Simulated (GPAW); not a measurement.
Runs of GPAW 26.7.0 on Ta3N. Symmetry: P-3m1, No. 164, trigonal system. The conventional cell has a = 3.032 Å, b = 3.032 Å, c = 7.524 Å, α = 90.00°, β = 90.00°, γ = 120.00°. Ta (site symmetry 3m) has 3 N at 2.19 Å as nearest neighbours. Around Ta (site symmetry -3m) lie 12 Ta at 3.01 to 3.03 Å. Around N (site symmetry -3m) lie 6 Ta at 2.19 Å. The cell comes from a database or a generator and needn't be the stable form of this composition.

```csv
task,level,potentials or basis,cell,band path,band points,eigensolver,optimizer,fmax,pressure (GPa),largest force (eV/Å)
band structure,revPBE,"the program's PAW data sets (release 1.2.1) made for this functional, pw",as given,"GMKGALHA,LM,KH",80,-,-,-,(a),0.13
band structure,LDA,"the program's PAW data sets (release 1.2.1) made for this functional, pw",as given,"GMKGALHA,LM,KH",80,-,-,-,-14.0,0.74
band structure,PBEsol,"PAW data sets generated in the run's folder for this functional, pw",as given,"GMKGALHA,LM,KH",80,-,-,-,-8.0,0.52
relaxation of cell and atoms,BLYP,"PAW data sets generated in the run's folder for this functional, pw",relaxed,-,-,davidson,BFGS,0.02 eV/Å,0.0,-
band structure,RPBE,"the program's PAW data sets (release 1.2.1) made for this functional, pw",as given,"GMKGALHA,LM,KH",80,-,-,-,(b),0.09
```

Alike in all rows: no spin polarisation; k mesh 7 × 7 × 3; cutoff (eV) 800; smearing fermi-dirac 0.05 eV.

Problem. Estimate the missing entries.

Solution. (a) 2.4; (b) 3.6.

Caveats: the real-space grid changes only in steps as the cell moves (some runs).

Runs at the PBE level aren't shown here.

Wall time of the runs with 4 atoms in the input: LDA band structure, 2.8 min; revPBE band structure, 2.8 min; RPBE band structure, 2.8 min; PBEsol band structure, 2.9 min; BLYP cell relaxation, 7.4 min. They ran on one thread of Arm Neoverse V1. Each time covers all that its run computed. The hosts were shared with other jobs.
